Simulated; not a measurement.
# C₁₀H₁₇GeN: single points with varied inputs

How do the results and run time of C₁₀H₁₇GeN respond when the settings are drawn wide?

Method: the settings change from run to run; program: unnamed code, Gaussian basis.

### Step 1. The geometry

The structure was relaxed beforehand with PBE0-D4 in a triple-zeta def2 set.

29 atoms, charge 0, spin multiplicity 1.

Atoms are counted from 1 here; the program's logs count them from 0.

Bond lengths: C1–C2 1.523 Å, C1–H13 1.092 Å, C1–H14 1.094 Å, C1–H15 1.092 Å, C2–C3 1.526 Å, C2–C4 1.530 Å, C2–N5 1.480 Å, C3–H16 1.093 Å, C3–H17 1.091 Å, C3–H18 1.092 Å, C4–H19 1.092 Å, C4–H20 1.093 Å, C4–H21 1.093 Å, N5–Ge6 1.851 Å, N5–C7 1.421 Å, Ge6–H22 1.533 Å, Ge6–H23 1.538 Å, Ge6–H24 1.549 Å and more. Angles: C2–C1–H13 110.9°, C2–C1–H14 111.9°, C2–C1–H15 109.8°, H13–C1–H14 108.5°, H13–C1–H15 108.5°, H14–C1–H15 107.0°, C1–C2–C3 108.4°, C1–C2–C4 109.2°, C1–C2–N5 108.5°, C3–C2–C4 109.1°, C3–C2–N5 109.9°, C4–C2–N5 111.7°, C2–C3–H16 109.8°, C2–C3–H17 111.6°, C2–C3–H18 110.7°, H16–C3–H17 107.9°, H16–C3–H18 108.4°, H17–C3–H18 108.4° and more.

Coordinates:

| atom | x (Å) | y (Å) | z (Å) |
| --- | --- | --- | --- |
| C1 | -2.7415 | 0.7381 | 0.1672 |
| C2 | -1.3902 | 0.1387 | 0.5322 |
| C3 | -1.5707 | -1.3612 | 0.7478 |
| C4 | -0.8914 | 0.7757 | 1.8305 |
| N5 | -0.4530 | 0.3763 | -0.5883 |
| Ge6 | -0.4899 | 1.9611 | -1.5432 |
| C7 | 0.8317 | -0.2224 | -0.4945 |
| C8 | 1.9051 | 0.4238 | 0.1176 |
| C9 | 3.1582 | -0.1678 | 0.1692 |
| C10 | 3.3590 | -1.4228 | -0.3838 |
| C11 | 2.3004 | -2.0747 | -0.9999 |
| C12 | 1.0521 | -1.4770 | -1.0600 |
| H13 | -3.1088 | 0.3262 | -0.7749 |
| H14 | -2.6937 | 1.8275 | 0.0751 |
| H15 | -3.4691 | 0.5152 | 0.9500 |
| H16 | -2.2901 | -1.5352 | 1.5514 |
| H17 | -0.6324 | -1.8420 | 1.0284 |
| H18 | -1.9449 | -1.8388 | -0.1604 |
| H19 | 0.0637 | 0.3444 | 2.1362 |
| H20 | -0.7596 | 1.8543 | 1.7096 |
| H21 | -1.6074 | 0.6115 | 2.6400 |
| H22 | 0.7300 | 1.8978 | -2.4696 |
| H23 | -1.7868 | 2.0530 | -2.3641 |
| H24 | -0.3974 | 3.2169 | -0.6408 |
| H25 | 1.7515 | 1.4061 | 0.5518 |
| H26 | 3.9806 | 0.3555 | 0.6442 |
| H27 | 4.3375 | -1.8871 | -0.3437 |
| H28 | 2.4508 | -3.0506 | -1.4480 |
| H29 | 0.2268 | -1.9705 | -1.5593 |

### Step 2. PBE/aug-pcseg-2

This run has D3(BJ) dispersion, relativity set to scalar, high accuracy.

Contents of in.yaml:

```yaml
crystal:
  periodic: [false, false, false]
  atoms:
    - {symbol: C, position_ang: [-2.741486, 0.738140, 0.167230]}
    - {symbol: C, position_ang: [-1.390224, 0.138667, 0.532160]}
    - {symbol: C, position_ang: [-1.570734, -1.361248, 0.747782]}
    - {symbol: C, position_ang: [-0.891446, 0.775729, 1.830511]}
    - {symbol: N, position_ang: [-0.453045, 0.376323, -0.588281]}
    - {symbol: Ge, position_ang: [-0.489923, 1.961117, -1.543176]}
    - {symbol: C, position_ang: [0.831701, -0.222444, -0.494498]}
    - {symbol: C, position_ang: [1.905124, 0.423843, 0.117639]}
    - {symbol: C, position_ang: [3.158211, -0.167751, 0.169163]}
    - {symbol: C, position_ang: [3.359035, -1.422791, -0.383833]}
    - {symbol: C, position_ang: [2.300416, -2.074667, -0.999925]}
    - {symbol: C, position_ang: [1.052088, -1.477048, -1.060037]}
    - {symbol: H, position_ang: [-3.108810, 0.326165, -0.774937]}
    - {symbol: H, position_ang: [-2.693735, 1.827465, 0.075085]}
    - {symbol: H, position_ang: [-3.469109, 0.515234, 0.949964]}
    - {symbol: H, position_ang: [-2.290138, -1.535208, 1.551382]}
    - {symbol: H, position_ang: [-0.632415, -1.842038, 1.028373]}
    - {symbol: H, position_ang: [-1.944861, -1.838784, -0.160402]}
    - {symbol: H, position_ang: [0.063730, 0.344379, 2.136189]}
    - {symbol: H, position_ang: [-0.759566, 1.854332, 1.709588]}
    - {symbol: H, position_ang: [-1.607428, 0.611493, 2.639974]}
    - {symbol: H, position_ang: [0.729981, 1.897779, -2.469557]}
    - {symbol: H, position_ang: [-1.786849, 2.053020, -2.364082]}
    - {symbol: H, position_ang: [-0.397389, 3.216878, -0.640843]}
    - {symbol: H, position_ang: [1.751453, 1.406110, 0.551823]}
    - {symbol: H, position_ang: [3.980578, 0.355457, 0.644211]}
    - {symbol: H, position_ang: [4.337523, -1.887118, -0.343689]}
    - {symbol: H, position_ang: [2.450755, -3.050579, -1.448024]}
    - {symbol: H, position_ang: [0.226762, -1.970456, -1.559289]}
basis:
  gaussian: {orbitals: aug-pcseg-2}
hamiltonian: {xc: {name: PBE}, dispersion: d3bj, pseudopotentials: {relativity: scalar}}
accuracy: high
```

On the command line:

```console
dft run in.yaml --threads 11 --pin off --events-out ev --progress --plain --max-ram 174080MiB --backend cuda --devices 0, --max-vram 75GiB
```

Standard output:

```text
Functional definition: PBE
  name "PBE"
  cite "Perdew, Burke & Ernzerhof, Phys. Rev. Lett. 77, 3865 (1996) doi:10.1103/PhysRevLett.77.3865"
  parent pbe
  parameter kappa = 0.804
  parameter beta = 0.06672455060314922
  exchange = pbe_x(kappa = kappa, mu = beta*pi^2/3)
  correlation = pbe_c(beta = beta)
13431 factors; integrals over basis functions are off by at most 1.2e-8 eV
mean field evaluation 1: about -69071.0117 eV, gradient 1.3e2 eV
mean field evaluation 2: about -68769.4663 eV, gradient 3.4e2 eV
mean field evaluation 4: about -69102.8625 eV, gradient 5.4e1 eV
mean field evaluation 8: about -69109.9630 eV, gradient 7.9e-1 eV
mean field evaluation 16: about -69109.9627 eV, gradient 1.4e-3 eV
mean field -69109.96270851 eV, -2539.7442851225 hartree, gradient 6.4e-8 eV, S^2 0.000000; 0 other end points of the search recorded, 9 dependent functions left out
reference -69109.96271992 eV, -2539.7442855418 hartree; 58, 58 occupied and 889, 889 virtual orbitals, 13431 factors
Total energy: -69110.94791806 eV, -2539.7804909058 hartree
Relativity: scalar
```

Run time: 25 s. Hardware: 1 × H100 with 11 threads of AMD EPYC 7R13, shared host; peak host memory 3.9 GiB.

### Step 3. SPW92/ANO-RCC-VTZP

Set apart from the defaults: finite nuclei, high accuracy, the search for lower states set to light.

in.yaml: that of step 2 with these lines changed.

```diff
@@ -33,4 +33,6 @@
 basis:
-  gaussian: {orbitals: aug-pcseg-2}
-hamiltonian: {xc: {name: PBE}, dispersion: d3bj, pseudopotentials: {relativity: scalar}}
+  gaussian: {orbitals: ANO-RCC-VTZP, nuclear_model: gaussian}
+hamiltonian: {xc: {name: SPW92}}
 accuracy: high
+scf: {lower_state_search: light}
+output: {forces: true}
```

Same command.

Standard output, shortened:

```text
Functional definition: SPW92
  name "SPW92"
  cite "Dirac, Proc. Camb. Phil. Soc. 26, 376 (1930) doi:10.1017/S0305004100016108"
  cite "Slater, Phys. Rev. 81, 385 (1951) doi:10.1103/PhysRev.81.385"
  cite "Perdew & Wang, Phys. Rev. B 45, 13244 (1992) doi:10.1103/PhysRevB.45.13244"
[...]
11779 factors; integrals over basis functions are off by at most 4.3e-9 eV
[...]
mean field -69057.76924148 eV, -2537.8262105871 hartree, gradient 7.9e-8 eV, S^2 0.000000; 0 other end points of the search recorded, 0 dependent functions left out
[...]
reference -69057.76925171 eV, -2537.8262109633 hartree; 58, 58 occupied and 553, 553 virtual orbitals, 11779 factors
Total energy: -69057.76925171 eV, -2537.8262109633 hartree
Relativity: scalar
Atom 0 at    -2.741486     0.738140     0.167230 Å, force     0.510745    -0.194516     0.112903 eV/Å
[...]
Atom 19 at    -0.759566     1.854332     1.709588 Å, force     0.029754     0.304341    -0.078019 eV/Å
Atom 20 at    -1.607428     0.611493     2.639974 Å, force    -0.202808    -0.057496     0.202271 eV/Å
Atom 21 at     0.729981     1.897779    -2.469557 Å, force    -0.078961    -0.040655     0.102964 eV/Å
Atom 22 at    -1.786849     2.053020    -2.364082 Å, force     0.072140    -0.034714     0.086879 eV/Å
Atom 23 at    -0.397389     3.216878    -0.640843 Å, force    -0.007139    -0.057447    -0.027710 eV/Å
Atom 24 at     1.751453     1.406110     0.551823 Å, force    -0.096674     0.323057     0.131913 eV/Å
Atom 25 at     3.980578     0.355457     0.644211 Å, force     0.240252     0.152106     0.136858 eV/Å
Atom 26 at     4.337523    -1.887118    -0.343689 Å, force     0.283865    -0.133700     0.011067 eV/Å
Atom 27 at     2.450755    -3.050579    -1.448024 Å, force     0.043233    -0.281037    -0.131229 eV/Å
Atom 28 at     0.226762    -1.970456    -1.559289 Å, force    -0.294574    -0.130000    -0.149370 eV/Å
Dipole moment:    -0.046238    -0.029022     0.116494 e Å
```

It took 77 s on 1 × H100 with 11 threads of AMD EPYC 7R13, shared host; peak host memory 4.3 GiB.

Largest force 0.558 eV/Å, dipole 0.62 D.

### Step 4. B2GP-PLYP/def2-SVP

Set apart from the defaults: charge -1, multiplicity 2.

in.yaml: that of step 3 with these lines changed.

```diff
@@ -33,6 +33,6 @@
 basis:
-  gaussian: {orbitals: ANO-RCC-VTZP, nuclear_model: gaussian}
-hamiltonian: {xc: {name: SPW92}}
-accuracy: high
-scf: {lower_state_search: light}
+  gaussian: {orbitals: def2-SVP}
+total_charge: -1
+magnetization: {spin_polarized: true, initial_magnetization: 1}
+hamiltonian: {xc: {name: B2GP-PLYP}}
 output: {forces: true}
```

The command is unchanged.

Standard output, shortened:

```text
Functional definition: B2GP-PLYP
  name "B2GP-PLYP"
  cite "Karton, Tarnopolsky, Lamère, Schatz & Martin, J. Phys. Chem. A 112, 12868 (2008) doi:10.1021/jp801805p"
  cite "Becke, Phys. Rev. A 38, 3098 (1988) doi:10.1103/PhysRevA.38.3098"
  cite "Lee, Yang & Parr, Phys. Rev. B 37, 785 (1988) doi:10.1103/PhysRevB.37.785"
[...]
2787 factors; integrals over basis functions are off by at most 1.5e-3 eV
[...]
mean field -68586.57145712 eV, -2520.5100114012 hartree, gradient 1.4e-6 eV, S^2 0.785731; 6 other end points of the search recorded, 0 dependent functions left out
20 core orbitals not correlated: weight in the atoms' cores, before any rotation towards them, 1.000 or more for the frozen orbitals, at most 0.000 for the correlated occupied ones
reference -68586.57162957 eV, -2520.5100177388 hartree; 39, 38 occupied and 212, 213 virtual orbitals, 2787 factors
[...]
Atom 19 at    -0.759566     1.854332     1.709588 Å, force     0.047034     0.190062    -0.047969 eV/Å
Atom 20 at    -1.607428     0.611493     2.639974 Å, force    -0.225460    -0.017116     0.259868 eV/Å
Atom 21 at     0.729981     1.897779    -2.469557 Å, force    -0.123922     0.128174    -0.029443 eV/Å
Atom 22 at    -1.786849     2.053020    -2.364082 Å, force    -0.077215     0.249960    -0.164073 eV/Å
Atom 23 at    -0.397389     3.216878    -0.640843 Å, force    -0.074239     0.277270    -0.139606 eV/Å
Atom 24 at     1.751453     1.406110     0.551823 Å, force    -0.000397     0.265160     0.185325 eV/Å
Atom 25 at     3.980578     0.355457     0.644211 Å, force     0.278111     0.200818     0.169233 eV/Å
Atom 26 at     4.337523    -1.887118    -0.343689 Å, force     0.307655    -0.118827     0.044660 eV/Å
Atom 27 at     2.450755    -3.050579    -1.448024 Å, force    -0.014457    -0.317539    -0.136505 eV/Å
Atom 28 at     0.226762    -1.970456    -1.559289 Å, force    -0.253474    -0.180408    -0.177564 eV/Å
Dipole moment:    -1.252961     0.660264     0.127711 e Å
```

Run time: 12 s. Hardware: 1 × H100 with 11 threads of AMD EPYC 7R13, shared host; peak host memory 2.5 GiB.

Largest force 2.699 eV/Å, ⟨S²⟩ 0.786.

### Step 5. RPA/6-31G*

in.yaml: that of step 4 with these lines changed.

```diff
@@ -33,6 +33,4 @@
 basis:
-  gaussian: {orbitals: def2-SVP}
-total_charge: -1
-magnetization: {spin_polarized: true, initial_magnetization: 1}
-hamiltonian: {xc: {name: B2GP-PLYP}}
-output: {forces: true}
+  gaussian: {orbitals: "6-31G*"}
+hamiltonian: {xc: {name: r2SCAN}}
+correlation: {method: rpa}
```

On the command line:

```console
dft run in.yaml --threads 11 --pin off --events-out ev --progress --plain --max-ram 174080MiB --backend cpu
```

Standard output, shortened:

```text
Functional definition: r2SCAN
  name "r2SCAN"
  cite "Furness, Kaplan, Ning, Perdew & Sun, J. Phys. Chem. Lett. 11, 8208 (2020) doi:10.1021/acs.jpclett.0c02405"
  cite "Furness, Kaplan, Ning, Perdew & Sun, J. Phys. Chem. Lett. 11, 9248 (2020) doi:10.1021/acs.jpclett.0c03077"
  parent r2scan
[...]
2434 factors; integrals over basis functions are off by at most 1.0e-3 eV
[...]
mean field -68639.81822144 eV, -2522.4667938980 hartree, gradient 7.5e-6 eV, S^2 0.000000; 0 other end points of the search recorded, 0 dependent functions left out
20 core orbitals not correlated: weight in the atoms' cores, before any rotation towards them, 1.000 or more for the frozen orbitals, at most 0.000 for the correlated occupied ones
reference -68518.64277492 eV, -2518.0136783740 hartree; 38, 38 occupied and 176, 176 virtual orbitals, 2434 factors
Total energy: -68588.38594046 eV, -2520.5766924342 hartree
```

It took 9 s on 11 threads of AMD EPYC 7R13, shared host.

### Step 6. wB97X/6-31G*

This run has atoms shaken by 0.03 Å.

Contents of in.yaml:

```yaml
crystal:
  periodic: [false, false, false]
  atoms:
    - {symbol: C, position_ang: [-2.785044, 0.778130, 0.126328]}
    - {symbol: C, position_ang: [-1.464207, 0.141170, 0.543765]}
    - {symbol: C, position_ang: [-1.591600, -1.359861, 0.785396]}
    - {symbol: C, position_ang: [-0.922783, 0.801709, 1.826468]}
    - {symbol: N, position_ang: [-0.466249, 0.383881, -0.636177]}
    - {symbol: Ge, position_ang: [-0.471607, 1.914345, -1.564374]}
    - {symbol: C, position_ang: [0.798909, -0.188695, -0.492746]}
    - {symbol: C, position_ang: [1.897720, 0.464491, 0.128814]}
    - {symbol: C, position_ang: [3.210028, -0.092729, 0.143134]}
    - {symbol: C, position_ang: [3.323405, -1.415485, -0.391120]}
    - {symbol: C, position_ang: [2.234380, -2.042912, -1.012548]}
    - {symbol: C, position_ang: [1.047093, -1.516535, -1.027717]}
    - {symbol: H, position_ang: [-3.121081, 0.305009, -0.767625]}
    - {symbol: H, position_ang: [-2.707168, 1.853329, 0.065710]}
    - {symbol: H, position_ang: [-3.438717, 0.589901, 0.942126]}
    - {symbol: H, position_ang: [-2.266269, -1.542641, 1.520172]}
    - {symbol: H, position_ang: [-0.643178, -1.830436, 1.063859]}
    - {symbol: H, position_ang: [-1.935716, -1.829820, -0.167069]}
    - {symbol: H, position_ang: [0.069353, 0.346742, 2.140476]}
    - {symbol: H, position_ang: [-0.746613, 1.849163, 1.720742]}
    - {symbol: H, position_ang: [-1.614587, 0.641832, 2.617057]}
    - {symbol: H, position_ang: [0.693805, 1.880169, -2.458843]}
    - {symbol: H, position_ang: [-1.764683, 2.044776, -2.390368]}
    - {symbol: H, position_ang: [-0.407774, 3.238918, -0.638558]}
    - {symbol: H, position_ang: [1.719574, 1.433180, 0.572769]}
    - {symbol: H, position_ang: [3.992521, 0.403350, 0.654728]}
    - {symbol: H, position_ang: [4.348244, -1.901973, -0.368016]}
    - {symbol: H, position_ang: [2.466340, -3.035441, -1.473223]}
    - {symbol: H, position_ang: [0.257426, -1.964225, -1.604905]}
basis:
  gaussian: {orbitals: "6-31G*"}
hamiltonian: {xc: {name: wB97X}}
output: {forces: true}
```

The command is unchanged.

Standard output, shortened:

```text
Functional definition: wB97X
  name "wB97X"
  cite "Chai & Head-Gordon, J. Chem. Phys. 128, 084106 (2008) doi:10.1063/1.2834918"
  cite "Becke, J. Chem. Phys. 107, 8554 (1997) doi:10.1063/1.475007"
[...]
  # The coefficients of nought are those of the uniform gas.
[...]
      + exact_x_lr(omega)
[...]
      + integral(e_c_pw_opposite_spin*poly(b97_u_opposite, 1, cos1, cos2, cos3, cos4))
2438 factors; integrals over basis functions are off by at most 8.6e-4 eV
613 factors; integrals over basis functions are off by at most 3.9e-6 eV
[...]
mean field -68644.98867820 eV, -2522.6568046795 hartree, gradient 5.3e-5 eV, S^2 0.000000; 0 other end points of the search recorded, 0 dependent functions left out
[...]
reference -68644.98863855 eV, -2522.6568032222 hartree; 58, 58 occupied and 176, 176 virtual orbitals, 2438 factors
Total energy: -68644.98863855 eV, -2522.6568032222 hartree
[...]
Atom 19 at    -0.746613     1.849163     1.720742 Å, force    -0.016405     1.062264    -0.233753 eV/Å
Atom 20 at    -1.614587     0.641832     2.617057 Å, force    -0.774496    -0.113487     1.011438 eV/Å
Atom 21 at     0.693805     1.880169    -2.458843 Å, force     1.060057    -0.031521    -0.770481 eV/Å
Atom 22 at    -1.764683     2.044776    -2.390368 Å, force    -0.048315    -0.010470    -0.016696 eV/Å
Atom 23 at    -0.407774     3.238918    -0.638558 Å, force     0.015402    -0.727384    -0.470812 eV/Å
Atom 24 at     1.719574     1.433180     0.572769 Å, force     0.010646     0.358135     0.080290 eV/Å
Atom 25 at     3.992521     0.403350     0.654728 Å, force     0.919068     0.441067     0.301860 eV/Å
Atom 26 at     4.348244    -1.901973    -0.368016 Å, force    -1.406163     0.474169    -0.109919 eV/Å
Atom 27 at     2.466340    -3.035441    -1.473223 Å, force    -0.501411     0.801279     0.328710 eV/Å
Atom 28 at     0.257426    -1.964225    -1.604905 Å, force    -0.516658    -0.257819     0.027547 eV/Å
Dipole moment:    -0.070094    -0.083462     0.187288 e Å
```

Run time: 10 s. Hardware: 11 threads of AMD EPYC 7R13, shared host.

Largest force 5.998 eV/Å, dipole 1.04 D.

### Step 7. PBEsol/pcseg-2

This run has coordinates scaled by 1.12, density fitting with def2-universal-jkfit, a grid of angular degree 23, D3(BJ) with three-body dispersion.

Contents of in.yaml:

```yaml
crystal:
  periodic: [false, false, false]
  atoms:
    - {symbol: C, position_ang: [-3.070464, 0.826717, 0.187298]}
    - {symbol: C, position_ang: [-1.557050, 0.155307, 0.596019]}
    - {symbol: C, position_ang: [-1.759222, -1.524597, 0.837516]}
    - {symbol: C, position_ang: [-0.998420, 0.868816, 2.050173]}
    - {symbol: N, position_ang: [-0.507411, 0.421481, -0.658875]}
    - {symbol: Ge, position_ang: [-0.548714, 2.196451, -1.728357]}
    - {symbol: C, position_ang: [0.931505, -0.249138, -0.553838]}
    - {symbol: C, position_ang: [2.133739, 0.474704, 0.131755]}
    - {symbol: C, position_ang: [3.537197, -0.187881, 0.189463]}
    - {symbol: C, position_ang: [3.762119, -1.593526, -0.429893]}
    - {symbol: C, position_ang: [2.576466, -2.323627, -1.119916]}
    - {symbol: C, position_ang: [1.178339, -1.654294, -1.187241]}
    - {symbol: H, position_ang: [-3.481867, 0.365305, -0.867929]}
    - {symbol: H, position_ang: [-3.016984, 2.046760, 0.084095]}
    - {symbol: H, position_ang: [-3.885403, 0.577062, 1.063960]}
    - {symbol: H, position_ang: [-2.564955, -1.719433, 1.737547]}
    - {symbol: H, position_ang: [-0.708305, -2.063083, 1.151778]}
    - {symbol: H, position_ang: [-2.178244, -2.059438, -0.179650]}
    - {symbol: H, position_ang: [0.071377, 0.385704, 2.392531]}
    - {symbol: H, position_ang: [-0.850713, 2.076852, 1.914739]}
    - {symbol: H, position_ang: [-1.800319, 0.684873, 2.956771]}
    - {symbol: H, position_ang: [0.817579, 2.125512, -2.765904]}
    - {symbol: H, position_ang: [-2.001271, 2.299383, -2.647772]}
    - {symbol: H, position_ang: [-0.445076, 3.602904, -0.717745]}
    - {symbol: H, position_ang: [1.961627, 1.574843, 0.618042]}
    - {symbol: H, position_ang: [4.458247, 0.398112, 0.721517]}
    - {symbol: H, position_ang: [4.858026, -2.113572, -0.384931]}
    - {symbol: H, position_ang: [2.744846, -3.416649, -1.621787]}
    - {symbol: H, position_ang: [0.253974, -2.206910, -1.746403]}
basis:
  gaussian: {orbitals: pcseg-2, fitting: {mean_field: def2-universal-jkfit}, final_grid: {core_spheres: 8, valence_spheres: 7, degree: 23}}
hamiltonian: {xc: {name: PBEsol}, dispersion: d3bjatm}
output: {forces: true}
```

On the command line:

```console
dft run in.yaml --threads 11 --pin off --events-out ev --progress --plain --max-ram 174080MiB --backend cuda --devices 0, --max-vram 75GiB
```

Standard output, shortened:

```text
Functional definition: PBEsol
  name "PBEsol"
  cite "Perdew et al., Phys. Rev. Lett. 100, 136406 (2008) doi:10.1103/PhysRevLett.100.136406"
  cite "Perdew, Burke & Ernzerhof, Phys. Rev. Lett. 77, 3865 (1996) doi:10.1103/PhysRevLett.77.3865"
  parent pbesol
[...]
1399 factors; integrals over basis functions are off by at most 1.3e0 eV
[...]
mean field -68535.34204829 eV, -2518.6273653514 hartree, gradient 5.4e-5 eV, S^2 0.000000; 0 other end points of the search recorded, 0 dependent functions left out
[...]
reference -68535.34214165 eV, -2518.6273687824 hartree; 58, 58 occupied and 553, 553 virtual orbitals, 1399 factors
Total energy: -68535.73479749 eV, -2518.6417986182 hartree
Atom 0 at    -3.070464     0.826717     0.187298 Å, force     0.244526    -0.059688    -0.043846 eV/Å
Atom 1 at    -1.557050     0.155307     0.596019 Å, force    -0.033753     0.105955     0.278917 eV/Å
[...]
Atom 19 at    -0.850713     2.076852     1.914739 Å, force    -0.370928    -2.781195     0.194056 eV/Å
Atom 20 at    -1.800319     0.684873     2.956771 Å, force     1.748602     0.365464    -2.135378 eV/Å
Atom 21 at     0.817579     2.125512    -2.765904 Å, force    -1.530374     0.000536     1.201717 eV/Å
Atom 22 at    -2.001271     2.299383    -2.647772 Å, force     1.570926    -0.209253     1.071146 eV/Å
Atom 23 at    -0.445076     3.602904    -0.717745 Å, force    -0.125294    -1.478233    -1.044607 eV/Å
Atom 24 at     1.961627     1.574843     0.618042 Å, force     0.390469    -2.662353    -1.177072 eV/Å
Atom 25 at     4.458247     0.398112     0.721517 Å, force    -2.242774    -1.425736    -1.290719 eV/Å
Atom 26 at     4.858026    -2.113572    -0.384931 Å, force    -2.677313     1.268390    -0.109339 eV/Å
Atom 27 at     2.744846    -3.416649    -1.621787 Å, force    -0.423250     2.665491     1.221667 eV/Å
Atom 28 at     0.253974    -2.206910    -1.746403 Å, force     2.224575     1.350336     1.373648 eV/Å
Dipole moment:    -0.057281    -0.001644     0.095758 e Å
```

It took 5.5 s on 1 × H100 with 11 threads of AMD EPYC 7R13, shared host.

Largest force 2.965 eV/Å, dipole 0.54 D.

(Continued in part 2 of 2.)
